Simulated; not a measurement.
# WF5: from a guess to a relaxed structure, part 3 of 3

Where does this trial cell of WF5 go when cell and atoms are let free?

DFT PBE, scalar-relativistic, plane waves, PAW. The steps go on from the part before.

**4. Full relaxation**

The end of the coarse run is made exact in the group found at a tolerance of 0.06 Å and reduced to its primitive cell.

input.yaml

```yaml
crystal:
  lattice:
    - [3.9804529365, 0.0, 0.0]
    - [-1.9902264683, 3.4471733616, 0.0]
    - [0.0, 0.0, 4.9649769339]
  atoms:
    - { symbol: W, position: [0.0, 0.0, 0.0], spin: 2.04 }
    - { symbol: F, position: [0.5, 0.5, 0.5], spin: 0.41 }
    - { symbol: F, position: [0.0, 0.5, 0.5], spin: 0.41 }
    - { symbol: F, position: [0.5, 0.0, 0.5], spin: 0.41 }
    - { symbol: F, position: [0.6666666667, 0.3333333333, 0.0] }
    - { symbol: F, position: [0.3333333333, 0.6666666667, 0.0] }
basis:
  ecutwfc: 420
kpoints:
  mp_grid: { grid: [12, 12, 8] }
hamiltonian:
  xc: pbe
scf:
  occupations: { method: gaussian, width: 0.1 }
output:
  forces: true
  stress: true
  eigenvalues: true
  populations: true
magnetization:
  spin_polarized: true
relax:
  adjacent_minimum: "off"
  f_tol: 0.01
  max_steps: 80
  cell: { stress_tol: 0.05 }
```

The run is started by

```sh
dft run input.yaml --threads 1 --pin off --max-ram 2560MiB --backend cpu --events-out ev --progress --plain --runs-dir out
```

The program printed:

```text
Warning: RAYON_NUM_THREADS=1 ignored (pool sized by the plan → 1); use --threads N
Engine: dft, x86_64-unknown-linux-gnu
Pseudopotentials: kind: paw
Pseudopotential: W, paw, valence charge 14, recommended cutoff 420 eV (normal), W.paw
Pseudopotential: F, paw, valence charge 7, recommended cutoff 420 eV (normal), F.paw
Functional definition: PBE
  parameter kappa = 0.804
  parameter beta = 0.06672455060314922
  exchange = pbe_x(kappa = kappa, mu = beta*pi^2/3)
  correlation = pbe_c(beta = beta)
Crystal: 6 atoms, lattice volume = 68.126 Å³
Basis set: ecut = 420 eV, 1373 PW (Γ), exchange–correlation on 54×54×72 points (8 copies of the dense FFT grid, shifted against one another)
Bands: 33, of which v1, the nominal top of the filled ones, is band 25 counted from 1 (24 counted from 0)
Symmetry: 24 space group operations
Space group: P6/mmm (ITA 191), of the structure as read, at distance tolerance 4.1e-5 Å
Magnetic group: BNS 191.233 (UNI 1463), of the structure as read, at distance tolerance 4.1e-5 Å
k-points: 95 of 1152
Non-local potential: W, projectors of the file, l = 0: 3, l = 1: 2, l = 2: 2, l = 3: 1
Non-local potential: F, projectors of the file, l = 0: 2, l = 1: 2, l = 2: 1
PAW form: soft (Blöchl's): semilocal exchange-correlation on the pseudo side does not see the compensation charge
PAW one-centre angular grid: W, 590 points (default); XC on 64 Gauss nodes
PAW one-centre angular grid: F, 110 points (default); XC on 64 Gauss nodes
Initial density: superposition of atomic densities (chi_scale 0.1, normalization cell, long waves kept (reshape's long-wave potential 0.13 eV rms))
Starting moments: Σ|m| = 3.27 μB on 4 of 6 sites
Initial wavefunctions: pseudopotential atomic-orbital guess
Functional: x = pbe(κ = 0.804, μ = 0.2195149727645171), c = pbe(β = 0.06672455060314922)
SCF iter   1: F=—  HF=-14413.888054 eV  |F-HF|=—  |Δ(HF+E_count)|=         —  Δρ=5.91e-2 (↑5.91e-2 ↓4.09e-2)  dr2=4.11e0  dr2_m=3.73e-1  M=3.273 μB ∫|m|=3.300 μB  β_m=0.30  ethr=3.10e-3  ⟨swp⟩=6.2  Hψ=28021  notcnv=0
Mixer restart at iter 1: flushing history
preconditioner: auto → Kerker (q_TF=auto, 2.582 Å⁻¹)  [metal: Δε(μ)=0.000 eV  Ē_g=13.074 eV  σ=0.100 eV  W_gap=0.00  n_scr=22 (ndim 8)  ℏωp=28.8 eV  f_vac=0.010  D(μ)=8.91/eV (n_scr^D=120)]
spin=Collinear: Kerker preconditioning applied to the charge; magnetization (m = ρ↑ − ρ↓) channel mixes plain (no charge-response kernel on spin).
SCF iter   2: F=—  HF=-14413.709595 eV  |F-HF|=—  |Δ(HF+E_count)|=         —  Δρ=3.91e-2 (↑3.91e-2 ↓2.71e-2)  dr2=1.26e0  dr2_m=2.66e-1  M=3.538 μB ∫|m|=3.561 μB  β_m=0.30  ethr=3.10e-3  ⟨swp⟩=2.0  Hψ=8822  notcnv=0  defer=397
Mixer restart at iter 2: flushing history
SCF iter   3: F=—  HF=-14413.874483 eV  |F-HF|=—  |Δ(HF+E_count)|=   1.65e-1  Δρ=2.82e-2 (↑2.82e-2 ↓2.12e-2)  dr2=4.76e-1  dr2_m=1.79e-1  M=3.731 μB ∫|m|=3.755 μB  β_m=0.63  ethr=2.58e-3  ⟨swp⟩=1.7  Hψ=7055  notcnv=0  defer=393
SCF iter   4: F=—  HF=-14414.634327 eV  |F-HF|=—  |Δ(HF+E_count)|=   7.60e-1  Δρ=6.86e-3 (↑6.30e-3 ↓6.86e-3)  dr2=3.29e-2  dr2_m=1.36e-2  M=3.732 μB ∫|m|=3.840 μB  β_m=0.68  ethr=9.72e-4  ⟨swp⟩=2.5  Hψ=13440  notcnv=0  defer=405
SCF iter   5: F=—  HF=-14414.661276 eV  |F-HF|=—  |Δ(HF+E_count)|=         —  Δρ=4.33e-3 (↑3.74e-3 ↓4.33e-3)  dr2=2.90e-2  dr2_m=6.28e-3  M=3.637 μB ∫|m|=3.764 μB  β_m=0.68  ethr=6.72e-5  ⟨swp⟩=2.1  Hψ=11024  notcnv=0  defer=405
Mixer restart at iter 5: flushing history
SCF iter   6: F=—  HF=-14414.660590 eV  |F-HF|=—  |Δ(HF+E_count)|=   6.86e-4  Δρ=2.37e-3 (↑2.37e-3 ↓2.07e-3)  dr2=8.46e-3  dr2_m=1.87e-3  M=3.633 μB ∫|m|=3.758 μB  β_m=0.84  ethr=5.91e-5  ⟨swp⟩=1.7  Hψ=7989  notcnv=0  defer=405
SCF iter   7: F=—  HF=-14414.659526 eV  |F-HF|=—  |Δ(HF+E_count)|=   1.06e-3  Δρ=1.46e-3 (↑1.46e-3 ↓1.07e-3)  dr2=2.24e-3  dr2_m=3.30e-4  M=3.634 μB ∫|m|=3.761 μB  β_m=0.82  ethr=1.73e-5  ⟨swp⟩=2.2  Hψ=9590  notcnv=0  defer=405
SCF iter   8: F=—  HF=-14414.660097 eV  |F-HF|=—  |Δ(HF+E_count)|=   5.71e-4  Δρ=1.29e-3 (↑1.29e-3 ↓5.58e-4)  dr2=9.75e-4  dr2_m=3.46e-4  M=3.631 μB ∫|m|=3.757 μB  β_m=0.91  ethr=4.56e-6  ⟨swp⟩=2.0  Hψ=9253  notcnv=0  defer=406
SCF iter   9: F=—  HF=-14414.660294 eV  |F-HF|=—  |Δ(HF+E_count)|=   1.97e-4  Δρ=5.15e-4 (↑5.15e-4 ↓1.64e-4)  dr2=1.24e-4  dr2_m=5.74e-5  M=3.622 μB ∫|m|=3.749 μB  β_m=0.96  ethr=1.99e-6  ⟨swp⟩=2.5  Hψ=10578  notcnv=0  defer=404
SCF iter  10: F=—  HF=-14414.660296 eV  |F-HF|=—  |Δ(HF+E_count)|=   1.61e-6  Δρ=2.88e-4 (↑2.08e-4 ↓2.88e-4)  dr2=1.29e-4  dr2_m=7.91e-6  M=3.614 μB ∫|m|=3.741 μB  β_m=0.87  ethr=2.54e-7  ⟨swp⟩=2.0  Hψ=9172  notcnv=0  defer=404
SCF iter  11: F=—  HF=-14414.660290 eV  |F-HF|=—  |Δ(HF+E_count)|=   6.14e-6  Δρ=1.30e-4 (↑8.73e-5 ↓1.30e-4)  dr2=1.18e-5  dr2_m=5.04e-6  M=3.614 μB ∫|m|=3.741 μB  β_m=0.93  ethr=2.54e-7  ⟨swp⟩=1.7  Hψ=8023  notcnv=0  defer=404
SCF iter  12: F=—  HF=-14414.660005 eV  |F-HF|=—  |Δ(HF+E_count)|=   2.84e-4  Δρ=5.39e-5 (↑5.39e-5 ↓2.64e-5)  dr2=8.83e-7  dr2_m=8.32e-7  M=3.613 μB ∫|m|=3.740 μB  β_m=0.97  ethr=2.41e-8  ⟨swp⟩=2.0  Hψ=9419  notcnv=0  defer=404
SCF iter  13: F=—  HF=-14414.660006 eV  |F-HF|=—  |Δ(HF+E_count)|=   3.47e-7  Δρ=2.29e-5 (↑2.29e-5 ↓1.09e-5)  dr2=1.32e-7  dr2_m=1.56e-7  M=3.612 μB ∫|m|=3.739 μB  β_m=0.98  ethr=1.80e-9  ⟨swp⟩=2.3  Hψ=10021  notcnv=0  defer=404
SCF iter  14: F=—  HF=-14414.660006 eV  |F-HF|=—  |Δ(HF+E_count)|=   1.26e-8  Δρ=4.72e-6 (↑4.72e-6 ↓3.64e-6)  dr2=4.87e-8  dr2_m=4.14e-9  M=3.612 μB ∫|m|=3.739 μB  β_m=0.99  ethr=2.70e-10  ⟨swp⟩=2.0  Hψ=10649  notcnv=0  defer=404
SCF iter  15: F=-14414.660006 eV  HF=-14414.660006 eV  |F-HF|=1.08e-8  |Δ(HF+E_count)|=   1.02e-8  Δρ=2.74e-6 (↑2.74e-6 ↓1.83e-6)  dr2=1.36e-8  dr2_m=1.07e-9  M=3.612 μB ∫|m|=3.739 μB  ethr=9.95e-11  ⟨swp⟩=7.5  Hψ=23022  notcnv=0
SCF 1 converged in 15 iterations: F = -14414.660006 eV  dr2 = 1.36e-8
relax step   1: F+E_penalty+E_count = -14414.66000553 eV  Δ(F+E_penalty+E_count) = +0.000e0 eV  max|allowed force component| = 1.099e-17 eV/Å  Δτ_max = 0.0000 Å  P = -0.319 GPa  Ω = 68.126 Å³  (15 SCF iters, dr2 threshold 1.00e-7 eV, accepted)
[... from here on, the SCF cycles and remarks between the steps are left out ...]
relax step   2: F+E_penalty+E_count = -14414.65954266 eV  Δ(F+E_penalty+E_count) = +4.629e-4 eV  max|allowed force component| = 1.735e-17 eV/Å  Δτ_max = 0.0000 Å  P = -0.149 GPa  Ω = 68.319 Å³  energy of the carried Pulay correction = -1.527e-3 eV  (8 SCF iters, dr2 threshold 6.00e-7 eV, accepted)
relax step   3: F+E_penalty+E_count = -14414.65987760 eV  Δ(F+E_penalty+E_count) = -3.349e-4 eV  max|allowed force component| = 1.118e-17 eV/Å  Δτ_max = 0.0000 Å  P = +0.042 GPa  Ω = 68.259 Å³  energy of the carried Pulay correction = -1.251e-3 eV  (10 SCF iters, dr2 threshold 1.40e-7 eV, accepted)
relax step   4: F+E_penalty+E_count = -14414.65968682 eV  Δ(F+E_penalty+E_count) = +1.908e-4 eV  max|allowed force component| = 9.252e-18 eV/Å  Δτ_max = 0.0000 Å  P = -0.002 GPa  Ω = 68.291 Å³  energy of the carried Pulay correction = -1.445e-3 eV  (8 SCF iters, dr2 threshold 6.53e-9 eV, accepted)
relax step   5: F+E_penalty+E_count = -14414.66119881 eV  Δ(F+E_penalty+E_count) = -1.512e-3 eV  max|allowed force component| = 1.022e-17 eV/Å  Δτ_max = 0.0000 Å  P = +0.039 GPa  Ω = 68.291 Å³  stress off target by 1.26e-1 GPa  SCF on the basis re-selected at this cell (its energy is not comparable with the rows above)  (10 SCF iters)
relax step   6: F+E_penalty+E_count = -14414.66063662 eV  Δ(F+E_penalty+E_count) = +5.622e-4 eV  max|allowed force component| = 5.108e-18 eV/Å  Δτ_max = 0.0000 Å  P = +0.012 GPa  Ω = 68.379 Å³  energy of the carried Pulay correction = -6.081e-4 eV  (8 SCF iters, dr2 threshold 3.95e-8 eV, accepted)
relax step   7: F+E_penalty+E_count = -14414.66117046 eV  Δ(F+E_penalty+E_count) = -5.338e-4 eV  max|allowed force component| = 6.939e-18 eV/Å  Δτ_max = 0.0000 Å  P = +0.018 GPa  Ω = 68.379 Å³  stress off target by 4.27e-2 GPa  SCF on the basis re-selected at this cell (its energy is not comparable with the rows above)  (10 SCF iters)
basis re-selected at this cell: Δ(F+E_penalty+E_count) = -5.338e-4 eV, ΔP = +0.006 GPa vs the last step (what re-selecting the basis moved, of the pressure what is left beyond the Pulay correction that the steps carried, after the strain that the cell walked since its last selection, with what the two solves' SCF thresholds leave and, on support functions, any second-order correction that the steps lacked; it is no measure of the basis error at this ecutwfc). This SCF's stress stands 4.27e-2 GPa from its target on what of the cell is left free (relax.cell.stress_tol is 5.00e-2 GPa) and its largest allowed force component is 6.94e-18 eV/Å (relax.f_tol is 1.00e-2 eV/Å): within both
SCF converged after 10 iterations
Magnetization: 3.6180 μB (26.3090 up, 22.6910 down)
Absolute magnetization: 3.7492 μB (∫|ρ↑−ρ↓|, with the PAW one-centre terms)
Spin contamination: 0.0173 ħ² per cell (⟨S²⟩ above its minimum at these occupations)
Per-site moments (μB) at R_I (Å): [(1.8595779099218526, 0.9460568742455716), (0.20078177559627247, 0.8193092865215653), (0.200781775596272, 0.8193092865215654), (0.20078177559627192, 0.8193092865215653), (-0.004037523132191005, 0.946056874245572), (-0.00403752313219075, 0.9460568742455716)]
Free energy (F): -14414.661170 eV
Harris-Foulkes:  -14414.661170 eV  (|F-HF|=3.64e-12)
Internal energy: -14414.628831 eV  (E = F + TS)
E sigma→0 (E₀):  -14414.645001 eV
Entropy (-TS):   -0.032340 eV (-5.390 meV/atom)
Fermi energy:    7.075409 eV
--- Per-component energies (eV) ---
  E_band       = -392.261609
  E_kinetic    = 1465.041782
  E_local      = -3524.653505  (includes V_loc(G=0)·N_el)
  E_nonlocal   = 371.557467
  E_hartree    = 1242.814498
  E_xc         = -657.033975
  E_vxc        = -738.518573  (∫ρ·V_xc dr)
  E_paw        = -9561.701438  (= ΣΔE_a)
  E_vpaw       = -451.327954  (= ΣTr[D̂ρ^β])
  E_aug_tail   = 0.010160  (compensation charges beyond the density's cutoff)
  E_ewald      = -3750.663820
  E_smearing   = -0.032340  (= −TS)
  E_closure    = -0.000000  (closes the sum)
  Σ components = -14414.661170   (vs F -14414.661170, Δ=0.00e0)
--- Forces (eV/Å), atoms counted from 1 ---
  atom   1  W     -0.00000000     0.00000000     0.00000000
  atom   2  F     -0.00000000    -0.00000000     0.00000000
  atom   3  F      0.00000000     0.00000000     0.00000000
  atom   4  F      0.00000000     0.00000000     0.00000000
  atom   5  F     -0.00000000    -0.00000000     0.00000000
  atom   6  F      0.00000000     0.00000000     0.00000000
  max |Σ_I F_I| component: 6.31e-30 eV/Å
--- Stress (GPa, compression-positive) ---
        0.005840      -0.000000       0.000000
        0.000000       0.005840       0.000000
        0.000000       0.000000       0.042707
  P = ⅓ Tr σ = 0.0181 GPa (0.181 kbar)
--- Band table (eV; the first three rows and the last of 190) ---
  k-point 0 ↑: bands = ["-68.7284", "-33.2188", "-33.2188", "-32.6764", "-18.2028", "-16.6539", "-16.5674", "-13.6466", "-13.6466", "-1.4819", "-1.4819", "-0.2621", "0.2805", "1.9348", "1.9348", "2.3943", "2.3943", "2.5593", "3.5591", "4.9700", "4.9700", "6.2629", "6.2629", "6.2908", "6.9365", "7.4607", "7.4607", "8.9984", "9.2726", "9.2726", "15.8348", "19.7139", "19.7139"]
[... 3 lines left out ...]
--- Relaxed structure (5 steps of the walk, 5 accepted, 2 SCFs on fresh bases) ---
  F+E_penalty+E_count = -14414.66117046 eV   max|allowed force component| = 6.939e-18 eV/Å   (the final SCF, on the basis selected at the relaxed cell)
  cell:  # Å, volume = 68.3791 Å³
    - [3.9724086619227417, 2.8809098710314475e-11, 0.0]
    - [-1.9862043309863202, 3.4402068154240393, 0.0]
    - [0.0, 0.0, 5.003623811341448]
  atoms:
    - { symbol: W, position: [-2.659661046234456e-35, -1.0184604677891254e-35, 0.0] }
    - { symbol: F, position: [0.5, 0.5000000000000001, 0.5] }
    - { symbol: F, position: [0.0, 0.5, 0.5] }
    - { symbol: F, position: [0.5, 0.0, 0.5] }
    - { symbol: F, position: [0.6666666666666666, 0.33333333333333337, 0.0] }
    - { symbol: F, position: [0.33333333333333326, 0.6666666666666669, 0.0] }
--- Löwdin populations: 6 sites ---
  site symbol       q [e]    m [muB]
     0      W     12.3426     2.9951
     1      F      7.2309     0.2024
     2      F      7.2309     0.2024
     3      F      7.2309     0.2024
     4      F      7.4169    -0.0118
     5      F      7.4169    -0.0118
  spilling = 0.002669 (of n_electrons = 49.000000)
```

Run time: 1.7 min. Hardware: 1 thread of Intel Xeon 6975P-C (Granite Rapids), shared host; peak memory 0.63 GiB.

The steps of the relaxation:

```csv
step,E - E(step 1) (eV/cell),largest force component (eV/Å),pressure (GPa),volume (Å³)
1,0.0000,0.0000,-0.32,68.13
2,0.0005,0.0000,-0.15,68.32
3,0.0001,0.0000,0.04,68.26
4,0.0003,0.0000,0.00,68.29
5,-0.0012,0.0000,0.04,68.29
6,-0.0006,0.0000,0.01,68.38
7,-0.0012,0.0000,0.02,68.38
```

Step 1 is the start. Steps 5, 7 each repeat the geometry before them on a plane-wave basis chosen anew, so the energy can jump there without any move.

|  | before | after | change |
| --- | --- | --- | --- |
| a (Å) | 3.980 | 3.972 | -0.2 % |
| b (Å) | 3.980 | 3.972 | -0.2 % |
| c (Å) | 4.965 | 5.004 | +0.8 % |
| volume (Å³/atom) | 11.35 | 11.40 | +0.4 % |
| shortest distance (Å) | 1.990 | 1.986 | -0.2 % |
| space group (0.01 Å) | P6/mmm | P6/mmm | same |

Forces and stress were held to the start's 24 operations: a distortion of lower symmetry was not tested.

Site by site:

| atom | moment in the atom's sphere (μB) | Löwdin electrons |
| --- | --- | --- |
| W1 | 1.86 | 12.34 |
| F2 | 0.20 | 7.23 |
| F3 | 0.20 | 7.23 |
| F4 | 0.20 | 7.23 |
| F5 | 0.00 | 7.42 |
| F6 | 0.00 | 7.42 |

**5. Results**

This closing draws on all 3 parts. Changes of volume or cell count from the first structure of part 1.

```
                                                              quantity                                                                       value
                                symmetry at the end (tolerance 0.05 Å)                                                space group P6/mmm (No. 191)
                                                     conventional cell  a = 3.972 Å, b = 3.972 Å, c = 5.004 Å, α = 90.00°, β = 90.00°, γ = 120.00°
                                                                volume                                                               11.40 Å³/atom
energy over the elements (uncorrected; H, N, O, F and Cl as molecules)                                                               -0.31 eV/atom
                                                       gap on the mesh                                                                none (metal)
                                                          total moment                                                                3.62 μB/cell
```

What this shows: The space group P6/mmm (No. 191) is kept, and the volume per atom shrinks by 16.1 % from the first guess. A negative formation energy is needed for stability but isn't enough; other structures and compounds were not set against it here. No finished test with a distortion of lower symmetry is shown, so the end may be a saddle point. Spin-orbit coupling is left out for W. An odd count of electrons in a cell without spin polarisation forces a partly filled band, so those cells are metals by count; spin or a larger cell could change that. Other magnetic orders were not searched.
